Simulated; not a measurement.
# Cu3O2: symmetry broken, then relaxed and further scans

This session takes Cu3O2 and sets out to relax the cell, disturb the structure and relax it again and break the symmetry and see whether a relaxation comes back.

Program: an electronic-structure code. Level of theory: DFT r2SCAN+U, scalar-relativistic, plane waves, PAW. These are calculated values, not measurements.

## Step 1: The structure to begin with

It takes space group I4/mmm (No. 139, tetragonal). Conventional cell: a = 4.046 Å, b = 4.046 Å, c = 7.347 Å, α = 90.00°, β = 90.00°, γ = 90.00°. Around Cu (site symmetry -4m2) lie 2 O at 1.84 Å. Cu (site symmetry 4/mmm) is surrounded by 4 O at 2.02 Å. O (site symmetry mmm) has 4 Cu at 1.84 to 2.02 Å in its first shell of neighbours.

As a file:

```cif
data_structure
_symmetry_space_group_name_H-M 'I4/mmm'
_symmetry_Int_Tables_number 139
_cell_length_a 4.0460
_cell_length_b 4.0460
_cell_length_c 7.3472
_cell_angle_alpha 90.000
_cell_angle_beta 90.000
_cell_angle_gamma 90.000
_cell_volume 120.27
loop_
_atom_site_label
_atom_site_type_symbol
_atom_site_symmetry_multiplicity
_atom_site_Wyckoff_symbol
_atom_site_fract_x
_atom_site_fract_y
_atom_site_fract_z
_atom_site_occupancy
Cu1 Cu 4 d 0.50000 0.00000 0.25000 1
Cu2 Cu 2 a 0.00000 0.00000 0.00000 1
O1 O 4 c 0.50000 0.00000 0.00000 1
```

Source of the structure: the Materials Project (structure only).

## Step 2: Quick check of gap, pressure and forces

The input, input.yaml:

```yaml
crystal:
  lattice:
    - [-2.022982, 2.022982, 3.673617]
    - [2.022982, -2.022982, 3.673617]
    - [2.022982, 2.022982, -3.673617]
  atoms:
    - { symbol: Cu, position: [0.25, 0.75, 0.5], spin: 1.0 }
    - { symbol: Cu, position: [0.75, 0.25, 0.5], spin: 1.0 }
    - { symbol: Cu, position: [0.0, 0.0, 0.0], spin: 1.0 }
    - { symbol: O, position: [0.0, 0.5, 0.5] }
    - { symbol: O, position: [0.5, 0.0, 0.5] }
basis:
  ecutwfc: 500
kpoints:
  mp_grid: { grid: [6, 6, 6] }
hamiltonian:
  xc: r2scan
  hubbard: { sites: [{ species: Cu, l: d, u_eff: 4.0 }] }
scf:
  occupations: { method: gaussian, width: 0.1 }
  lower_state_search: "off"
output:
  forces: true
  stress: true
  eigenvalues: true
  populations: true
magnetization:
  spin_polarized: true
```

On the command line:

```console
> dft run input.yaml --threads 2 --pin off --max-ram 5120MiB --backend cpu --events-out ev --progress --plain --runs-dir out
```

What it wrote, cut to the lines that bear on the results:

```text
Warning: RAYON_NUM_THREADS=2 ignored (pool sized by the plan → 2); use --threads N
Cu: projections on atomic orbitals take those of the free atom [Ne] 3s2 3p6 3d10 4s1, of charge +0.00 (hamiltonian.pseudopotentials.projection_atoms); the dataset's partial waves leave at most 2.0e-6 of an orbital's norm unspanned inside its sphere
O: projections on atomic orbitals take those of the free atom [He] 2s2 2p4, of charge +0.00 (hamiltonian.pseudopotentials.projection_atoms); the dataset's partial waves leave at most 1.9e-8 of an orbital's norm unspanned inside its sphere
[...]
Pseudopotentials: kind: paw
Pseudopotential: Cu, paw, valence charge 19, recommended cutoff 500 eV (meta_gga), Cu.paw
Pseudopotential: O, paw, valence charge 6, recommended cutoff 500 eV (meta_gga), O.paw
Functional definition: r2SCAN
[...]
Crystal: 5 atoms, lattice volume = 60.136 Å³
Basis set: ecut = 500 eV, 1557 PW (Γ), exchange–correlation on 144×144×144 points (64 copies of the dense FFT grid, shifted against one another)
Bands: 44, of which v1, the nominal top of the filled ones, is band 35 counted from 1 (34 counted from 0)
Symmetry: 16 space group operations
Space group: I4/mmm (ITA 139), of the structure as read, at distance tolerance 3.9e-5 Å
Magnetic group: BNS 139.531 (UNI 1191), of the structure as read, at distance tolerance 3.9e-5 Å
k-points: 30 of 216
[...]
Starting moments: Σ|m| = 3 μB on 3 of 5 sites
[...]
SCF converged after 25 iterations
Magnetization: 0.4494 μB (34.7247 up, 34.2753 down)
Absolute magnetization: 0.5108 μB (∫|ρ↑−ρ↓|, with the PAW one-centre terms)
Spin contamination: 0.0116 ħ² per cell (⟨S²⟩ above its minimum at these occupations)
Per-site moments (μB) at R_I (Å): [(0.04902684300693777, 0.75768350625), (0.04902684300693758, 0.75768350625), (0.22476184214118605, 0.834480075), (0.07044024000904016, 0.75768350625), (0.07044024000904017, 0.75768350625)]
Free energy (F): -21025.724814 eV
[...]
E sigma→0 (E₀):  -21025.722093 eV
Entropy (-TS):   -0.005442 eV (-1.088 meV/atom)
Fermi energy:    9.832814 eV
[...]
--- Forces (eV/Å), atoms counted from 1 ---
  atom   1  Cu     0.00000000    -0.00000000     0.00000000
  atom   2  Cu    -0.00000000     0.00000000     0.00000000
  atom   3  Cu    -0.00000000     0.00000000     0.00000000
  atom   4  O      0.00000000     0.00000000    -0.00000000
  atom   5  O      0.00000000     0.00000000    -0.00000000
[...]
--- Stress (GPa, compression-positive) ---
       -2.978609       0.000000       0.000000
        0.000000      -2.978609       0.000000
        0.000000      -0.000000      -1.128350
  P = ⅓ Tr σ = -2.3619 GPa (-23.619 kbar)
--- Band table (eV; the first three rows and the last of 60) ---
[...]
Occupation matrices written to <dir>
--- Löwdin populations: 5 sites ---
  site symbol       q [e]    m [muB]
     0     Cu     18.3707     0.0364
     1     Cu     18.3707     0.0364
     2     Cu     18.1127     0.1970
     3      O      6.9252     0.0922
     4      O      6.9252     0.0922
  spilling = 0.004281 (of n_electrons = 69.000000)
```

It took 17 s on 2 threads of Intel Xeon 6975P-C (Granite Rapids), shared host; peak memory 0.77 GiB.

Site by site:

| atom | moment in the atom's sphere (μB) | Löwdin electrons |
| --- | --- | --- |
| Cu1 | 0.05 | 18.37 |
| Cu2 | 0.05 | 18.37 |
| Cu3 | 0.22 | 18.11 |
| O4 | 0.07 | 6.93 |
| O5 | 0.07 | 6.93 |

The Löwdin counts miss 0.30 of the 69 electrons, which the atomic orbitals do not span, so they are no charges.

From the probe: pressure -2.4 GPa, largest force 0.00 eV/Å, gap on this mesh none (metal). By this gap the next run takes a mesh of 12×12×12.

## Step 3: Relaxing cell and atoms

The input, input.yaml:

```yaml
crystal:
  lattice:
    - [-2.022982, 2.022982, 3.673617]
    - [2.022982, -2.022982, 3.673617]
    - [2.022982, 2.022982, -3.673617]
  atoms:
    - { symbol: Cu, position: [0.25, 0.75, 0.5] }
    - { symbol: Cu, position: [0.75, 0.25, 0.5] }
    - { symbol: Cu, position: [0.0, 0.0, 0.0], spin: 0.25 }
    - { symbol: O, position: [0.0, 0.5, 0.5] }
    - { symbol: O, position: [0.5, 0.0, 0.5] }
basis:
  ecutwfc: 500
kpoints:
  mp_grid: { grid: [12, 12, 12] }
hamiltonian:
  xc: r2scan
  hubbard: { sites: [{ species: Cu, l: d, u_eff: 4.0 }] }
scf:
  occupations: { method: gaussian, width: 0.1 }
output:
  forces: true
  stress: true
  eigenvalues: true
  populations: true
magnetization:
  spin_polarized: true
relax:
  adjacent_minimum: "off"
  f_tol: 0.005
  max_steps: 80
  cell: { stress_tol: 0.05 }
```

On the command line:

```console
> dft run input.yaml --threads 2 --pin off --max-ram 5120MiB --backend cpu --events-out ev --progress --plain --runs-dir out
```

What it wrote:

```text
Warning: RAYON_NUM_THREADS=2 ignored (pool sized by the plan → 2); use --threads N
Cu: projections on atomic orbitals take those of the free atom [Ne] 3s2 3p6 3d10 4s1, of charge +0.00 (hamiltonian.pseudopotentials.projection_atoms); the dataset's partial waves leave at most 2.0e-6 of an orbital's norm unspanned inside its sphere
O: projections on atomic orbitals take those of the free atom [He] 2s2 2p4, of charge +0.00 (hamiltonian.pseudopotentials.projection_atoms); the dataset's partial waves leave at most 1.9e-8 of an orbital's norm unspanned inside its sphere
Engine: dft, x86_64-unknown-linux-gnu
[... 4 set-up lines as earlier in the session ...]
  parameter k0 = 0.174
  parameter k1 = 0.065
  parameter a1 = 4.9479
  exchange = r2scan_x(k0 = k0, k1 = k1, a1 = a1)
  correlation = r2scan_c
Crystal: 5 atoms, lattice volume = 60.136 Å³
Basis set: ecut = 500 eV, 1557 PW (Γ), exchange–correlation on 144×144×144 points (64 copies of the dense FFT grid, shifted against one another)
Bands: 42, of which v1, the nominal top of the filled ones, is band 35 counted from 1 (34 counted from 0)
[... 2 set-up lines as earlier in the session ...]
Magnetic group: BNS 139.531 (UNI 1191), of the structure as read, at distance tolerance 3.9e-5 Å
k-points: 163 of 1728
Non-local potential: Cu, projectors of the file, l = 0: 3, l = 1: 2, l = 2: 3, l = 3: 1
Non-local potential: O, projectors of the file, l = 0: 2, l = 1: 2, l = 2: 1
PAW form: soft (Blöchl's): semilocal exchange-correlation on the pseudo side does not see the compensation charge
PAW frozen core: Cu, regenerated for the run's functional (the file was generated under x = pbe(κ = 0.804, μ = 0.2195149727645171), c = pbe(β = 0.06672455060314922))
PAW frozen core: O, regenerated for the run's functional (the file was generated under x = pbe(κ = 0.804, μ = 0.2195149727645171), c = pbe(β = 0.06672455060314922))
PAW one-centre angular grid: Cu, 590 points (default); XC on 160 Gauss nodes
PAW one-centre angular grid: O, 302 points (default); XC on 160 Gauss nodes
Initial density: superposition of atomic densities (chi_scale 0.1, normalization cell, long waves kept (reshape's long-wave potential 0.03 eV rms))
Starting moments: Σ|m| = 0.25 μB on 1 of 5 sites
Initial wavefunctions: pseudopotential atomic-orbital guess
Functional: x = r2scan, c = r2scan; τ floored in thin density (d = 2e-4 eV/Å³)
iter 1 solved again at ethr=3.06e-3 eV; its pass at ethr=3.10e-3 eV (dr2=2.11e0 eV) is discarded
SCF iter   1: F=—  HF=-21025.442273 eV  |F-HF|=—  |Δ(HF+E_count)|=         —  Δρ=4.17e-2 (↑3.78e-2 ↓4.17e-2)  dr2=2.13e0  dr2_τ=5.85e-3  dr2_m=8.16e-2  M=0.055 μB ∫|m|=0.071 μB  β_m=0.30  ethr=3.06e-3  ⟨swp⟩=1.4  Hψ=61055  notcnv=0
preconditioner: auto → Kerker (q_TF=auto, 2.792 Å⁻¹)  [metal: Δε(μ)=0.011 eV  Ē_g=12.703 eV  σ=0.100 eV  W_gap=0.06  n_scr=22 (ndim 8)  ℏωp=32.1 eV  f_vac=0.075  D(μ)=1.66/eV (n_scr^D=14)]
spin=Collinear: Kerker preconditioning applied to the charge; magnetization (m = ρ↑ − ρ↓) channel mixes plain (no charge-response kernel on spin).
SCF iter   2: F=—  HF=-21025.332651 eV  |F-HF|=—  |Δ(HF+E_count)|=   1.10e-1  Δρ=2.27e-2 (↑2.27e-2 ↓1.98e-2)  dr2=3.18e-1  dr2_τ=1.11e-2  dr2_m=4.02e-2  M=0.056 μB ∫|m|=0.067 μB  β_m=0.30  ethr=3.06e-3  ⟨swp⟩=2.2  Hψ=20777  notcnv=0  κ⁻¹=1.0e0(r=1)
SCF iter   3: F=—  HF=-21025.501158 eV  |F-HF|=—  |Δ(HF+E_count)|=   1.69e-1  Δρ=1.54e-2 (↑1.54e-2 ↓1.37e-2)  dr2=1.32e-1  dr2_τ=2.76e-3  dr2_m=2.08e-2  M=0.058 μB ∫|m|=0.069 μB  β_m=0.30  ethr=4.61e-4  ⟨swp⟩=2.1  Hψ=18780  notcnv=0  defer=746  κ⁻¹=2.6e-2(r=2)
[... 58 lines left out ...]
SCF 1 converged in 53 iterations: F = -21025.714189 eV  dr2 = 5.58e-10
relax step   1: F+E_penalty+E_count = -21025.71418922 eV  Δ(F+E_penalty+E_count) = +0.000e0 eV  max|allowed force component| = 2.429e-18 eV/Å  Δτ_max = 0.0000 Å  P = -2.415 GPa  Ω = 60.136 Å³  (53 SCF iters, dr2 threshold 1.00e-7 eV, accepted)
[... 20 lines left out ...]
relax step   2: F+E_penalty+E_count = -21025.72516205 eV  Δ(F+E_penalty+E_count) = -1.097e-2 eV  max|allowed force component| = 3.816e-18 eV/Å  Δτ_max = 0.0000 Å  P = -1.295 GPa  Ω = 59.435 Å³  energy of the carried Pulay correction = +5.965e-4 eV  (11 SCF iters, dr2 threshold 5.00e-7 eV, accepted)
[... 54 lines left out ...]
relax step   5: F+E_penalty+E_count = -21025.73148734 eV  Δ(F+E_penalty+E_count) = +1.342e-3 eV  max|allowed force component| = 3.816e-18 eV/Å  Δτ_max = 0.0000 Å  P = -0.023 GPa  Ω = 58.456 Å³  stress off target by 2.62e-2 GPa  SCF on the basis re-selected at this cell (its energy is not comparable with the rows above)  (12 SCF iters)
[... 1 line left out ...]
SCF converged after 12 iterations
Stability not checked: this state was not tested for a lower state beside it, because the mixer in use, unlike msr1, does not test its closes by its own steps (another_mixer; see scf.mixing.algorithm and scf.lower_state_search)
Magnetization: 0.0001 μB (34.5001 up, 34.4999 down)
Absolute magnetization: 0.0002 μB (∫|ρ↑−ρ↓|, with the PAW one-centre terms)
Spin contamination: 0.0000 ħ² per cell (⟨S²⟩ above its minimum at these occupations)
Per-site moments (μB) at R_I (Å): [(9.626370801542305e-6, 0.7593088196565977), (9.626370801545089e-6, 0.7593088196565977), (8.928480812697698e-5, 0.8218584209947043), (2.2723208379461756e-5, 0.7593088196565977), (2.272320837938565e-5, 0.7593088196565977)]
Free energy (F): -21025.731487 eV
Harris-Foulkes:  -21025.731487 eV  (|F-HF|=1.09e-11)
Internal energy: -21025.725006 eV  (E = F + TS)
E sigma→0 (E₀):  -21025.728247 eV
Entropy (-TS):   -0.006481 eV (-1.296 meV/atom)
Fermi energy:    10.304431 eV
--- Per-component energies (eV) ---
  E_band       = -1485.237081
  E_kinetic    = 1246.789570
  E_local      = -15160.198338  (includes V_loc(G=0)·N_el)
  E_nonlocal   = 1304.664982
  E_hartree    = 6645.279383
  E_xc         = -392.314940
  E_vxc        = -575.331558  (∫ρ·V_xc dr)
  E_hubbard    = 1.852810  (on-site DFT+U / exact-exchange correction)
  E_vhub       = -54.192201  (the Hubbard potential's part of the band-sum identity)
  E_paw        = -5370.494299  (= ΣΔE_a)
  E_vpaw       = -1576.508832  (= ΣTr[D̂ρ^β])
  E_aug_tail   = 0.002481  (compensation charges beyond the density's cutoff)
  E_vtau       = 38.977724  (kinetic-family band-sum trace: ∫τ·v_τ [+ j·A + Jᵃ·Aᵃ] dr)
  E_ewald      = -9300.339449
  E_core_change = -0.967206  (= ΣΔE_core)
  E_smearing   = -0.006481  (= −TS)
  E_closure    = -0.000000  (closes the sum)
  Σ components = -21025.731487   (vs F -21025.731487, Δ=0.00e0)
--- Forces (eV/Å), atoms counted from 1 ---
  atom   1  Cu    -0.00000000    -0.00000000     0.00000000
  atom   2  Cu     0.00000000    -0.00000000     0.00000000
  atom   3  Cu    -0.00000000     0.00000000     0.00000000
  atom   4  O      0.00000000     0.00000000     0.00000000
  atom   5  O      0.00000000     0.00000000     0.00000000
  max |Σ_I F_I| component: 6.94e-18 eV/Å
--- Stress (GPa, compression-positive) ---
       -0.026234      -0.000000      -0.000000
       -0.000000      -0.026234      -0.000000
        0.000000       0.000000      -0.016427
  P = ⅓ Tr σ = -0.0230 GPa (-0.230 kbar)
--- Band table (eV; the first three rows and the last of 326) ---
[... 4 lines left out ...]
Occupation matrices written to <dir>
--- Relaxed structure (4 steps of the walk, 4 accepted, 1 SCFs on fresh bases) ---
  F+E_penalty+E_count = -21025.73148734 eV   max|allowed force component| = 3.816e-18 eV/Å   (the final SCF, on the basis selected at the relaxed cell)
  cell:  # Å, volume = 58.4562 Å³
    - [-1.992384050896253, 1.992384050896253, 3.681497307425929]
    - [1.992384050896253, -1.992384050896253, 3.681497307425929]
    - [1.992384050896253, 1.992384050896253, -3.681497307425929]
  atoms:
    - { symbol: Cu, position: [0.25, 0.75, 0.5] }
    - { symbol: Cu, position: [0.75, 0.25, 0.5] }
    - { symbol: Cu, position: [7.698414791307113e-38, 5.5797179845399244e-36, 5.574786528891028e-36] }
    - { symbol: O, position: [-9.884913011842583e-36, 0.5, 0.5] }
    - { symbol: O, position: [0.5, -1.5260335418537822e-35, 0.5] }
--- Löwdin populations: 5 sites ---
  site symbol       q [e]    m [muB]
     0     Cu     18.3774     0.0000
     1     Cu     18.3774     0.0000
     2     Cu     18.1168     0.0001
     3      O      6.9170     0.0000
     4      O      6.9170     0.0000
  spilling = 0.004267 (of n_electrons = 69.000000)
```

Wall time 4.5 min (2 threads of Intel Xeon 6975P-C (Granite Rapids), shared host); peak memory 1.5 GiB.

The steps of the relaxation:

| step | E - E(step 1) (eV/cell) | largest force component (eV/Å) | pressure (GPa) | volume (Å³) |
| --- | --- | --- | --- | --- |
| 1 | 0.0000 | 0.0000 | -2.41 | 60.14 |
| 2 | -0.0110 | 0.0000 | -1.29 | 59.43 |
| 3 | -0.0187 | 0.0000 | 0.15 | 58.35 |
| 4 | -0.0186 | 0.0000 | -0.01 | 58.46 |
| 5 | -0.0173 | 0.0000 | -0.02 | 58.46 |

Step 1 is the start. Step 5 repeats the geometry before it on a plane-wave basis chosen anew for that cell, so its energy need not be comparable with the rows above.

Lengths and angles in the start's conventional setting:

|  | before | after | change |
| --- | --- | --- | --- |
| a (Å) | 4.046 | 3.985 | -1.5 % |
| b (Å) | 4.046 | 3.985 | -1.5 % |
| c (Å) | 7.347 | 7.363 | +0.2 % |
| volume (Å³/atom) | 12.03 | 11.69 | -2.8 % |
| shortest distance (Å) | 1.837 | 1.841 | +0.2 % |
| space group (0.01 Å) | I4/mmm | I4/mmm | same |

The run keeps the 16 symmetry operations of the start, so it could not have lowered the symmetry.

Site by site:

```
atom  Löwdin electrons
 Cu1             18.38
 Cu2             18.38
 Cu3             18.12
  O4              6.92
  O5              6.92
```

The Löwdin counts miss 0.29 of the 69 electrons, which the atomic orbitals do not span, so they are no charges.

## Step 4: The reference: the undisturbed cell on the scan's mesh

The input, input.yaml:

```yaml
crystal:
  lattice:
    - [-1.9923840509, 1.9923840509, 3.6814973074]
    - [1.9923840509, -1.9923840509, 3.6814973074]
    - [1.9923840509, 1.9923840509, -3.6814973074]
  atoms:
    - { symbol: Cu, position: [0.25, 0.75, 0.5] }
    - { symbol: Cu, position: [0.75, 0.25, 0.5] }
    - { symbol: Cu, position: [0.0, 0.0, 0.0] }
    - { symbol: O, position: [0.0, 0.5, 0.5] }
    - { symbol: O, position: [0.5, 0.0, 0.5] }
basis:
  ecutwfc: 500
kpoints:
  mp_grid: { grid: [12, 12, 12] }
hamiltonian:
  xc: r2scan
  hubbard: { sites: [{ species: Cu, l: d, u_eff: 4.0 }] }
scf:
  occupations: { method: gaussian, width: 0.15 }
output:
  forces: true
  stress: true
  eigenvalues: true
  write_density: true
  write_potential: true
  elf: true
  volumetric_format: npy
```

On the command line:

```console
> dft run input.yaml --threads 2 --pin off --max-ram 5120MiB --backend cpu --events-out ev --progress --plain --runs-dir out
```

What it wrote, cut to the lines that bear on the results:

```text
Warning: RAYON_NUM_THREADS=2 ignored (pool sized by the plan → 2); use --threads N
Cu: projections on atomic orbitals take those of the free atom [Ne] 3s2 3p6 3d10 4s1, of charge +0.00 (hamiltonian.pseudopotentials.projection_atoms); the dataset's partial waves leave at most 2.0e-6 of an orbital's norm unspanned inside its sphere
O: projections on atomic orbitals take those of the free atom [He] 2s2 2p4, of charge +0.00 (hamiltonian.pseudopotentials.projection_atoms); the dataset's partial waves leave at most 1.9e-8 of an orbital's norm unspanned inside its sphere
[...]
[... 4 set-up lines as earlier in the session ...]
[...]
Crystal: 5 atoms, lattice volume = 58.456 Å³
[...]
SCF iter  11: F=-21025.735719 eV  HF=-21025.735719 eV  |F-HF|=5.31e-8  |Δ(HF+E_count)|=   1.45e-7  Δρ=1.85e-5  dr2=7.49e-8  dr2_τ=6.17e-9  ethr=1.45e-10  ⟨swp⟩=12.0  Hψ=48177  notcnv=0
[...]
SCF converged after 11 iterations
Free energy (F): -21025.735719 eV
[...]
E sigma→0 (E₀):  -21025.727816 eV
Entropy (-TS):   -0.015806 eV (-3.161 meV/atom)
Fermi energy:    10.302417 eV
[...]
--- Forces (eV/Å), atoms counted from 1 ---
  atom   1  Cu    -0.00000000    -0.00000000     0.00000000
  atom   2  Cu    -0.00000000     0.00000000     0.00000000
  atom   3  Cu     0.00000000     0.00000000     0.00000000
  atom   4  O     -0.00000000     0.00000000     0.00000000
  atom   5  O      0.00000000     0.00000000    -0.00000000
[...]
--- Stress (GPa, compression-positive) ---
        0.018859       0.000000       0.000000
        0.000000       0.018859       0.000000
        0.000000      -0.000000      -0.056612
  P = ⅓ Tr σ = -0.0063 GPa (-0.063 kbar)
--- Band table (eV; the first three rows and the last of 163) ---
[...]
Occupation matrices written to <dir>
```

Wall time 20 s (2 threads of Intel Xeon 6975P-C (Granite Rapids), shared host); peak memory 1.1 GiB.

Axes a, b and c in the maps are those of this run's conventional cell (a, b, c = 3.985, 3.985, 7.363 Å).

Density in a lattice plane of the grid's cell (edges 3.98 and 7.36 Å, at 0.000 of the third edge), which holds Cu and O.

Ten even steps from ' ' (0.02 e/Å³) to '@' (70.38 e/Å³):
```
::..                  ..
                        
                        
          ..--..        
          --@@--        
          ..--..        
                        
                        
                        
            ..          
                        
                        
                        
          ..--..        
          --@@--        
          ..--..        
                        
                        
::..                  ..
@@--        ..        --
```
Columns run along the first of these edges and rows up along the second, over one cell in 12 and 20 even steps from the bottom left corner. Atoms in the plane (fractional): Cu at (0.50, 0.25), Cu at (0.50, 0.75), Cu at (0.00, 0.00), O at (0.50, 0.00), O at (0.50, 0.50).

ELF in the same plane.

Ten even steps from ' ' (0.01) to '@' (0.93):
```
**--....##%%##%%##....--
::::....--++**++--....::
........................
........::==**==::......
........::**@@**::......
    ....::==**==::....  
      ..............    
      ::==++**++==::    
    ..++%%%%##%%%%++..  
    ..##@@##::##@@##..  
    ..++%%%%##%%%%++..  
      ::==++**++==::    
      ..............    
    ....::==**==::....  
........::**@@**::......
........::==**==::......
........................
::::....--++**++--....::
**--....##%%##%%##....--
@@**::..##**::**##..::**
```
Columns run along the first of these edges and rows up along the second, over one cell in 12 and 20 even steps from the bottom left corner. Atoms in the plane (fractional): Cu at (0.50, 0.25), Cu at (0.50, 0.75), Cu at (0.00, 0.00), O at (0.50, 0.00), O at (0.50, 0.50).

Both are smooth fields of the valence electrons: close to the nuclei they are not physical.

The highest ELF values outside the cores: 0.87 beside O, off the lines to its neighbours, 0.6 Å from O.

The reference gives a free energy of -21025.7357 eV, pressure -0.01 GPa, largest force 0.000 eV/Å and gap on the mesh none (metal).

## Step 5: The disturbance

All O atoms moved 0.2 Å in one direction. Displacements in the unstrained cell, with the mean shift removed:

| atom | ux (Å) | uy (Å) | uz (Å) |
| --- | --- | --- | --- |
| Cu1 | 0.022 | 0.009 | -0.076 |
| Cu2 | 0.022 | 0.009 | -0.076 |
| Cu3 | 0.022 | 0.009 | -0.076 |
| O4 | -0.033 | -0.014 | 0.114 |
| O5 | -0.033 | -0.014 | 0.114 |

[end of part 1 of 2]
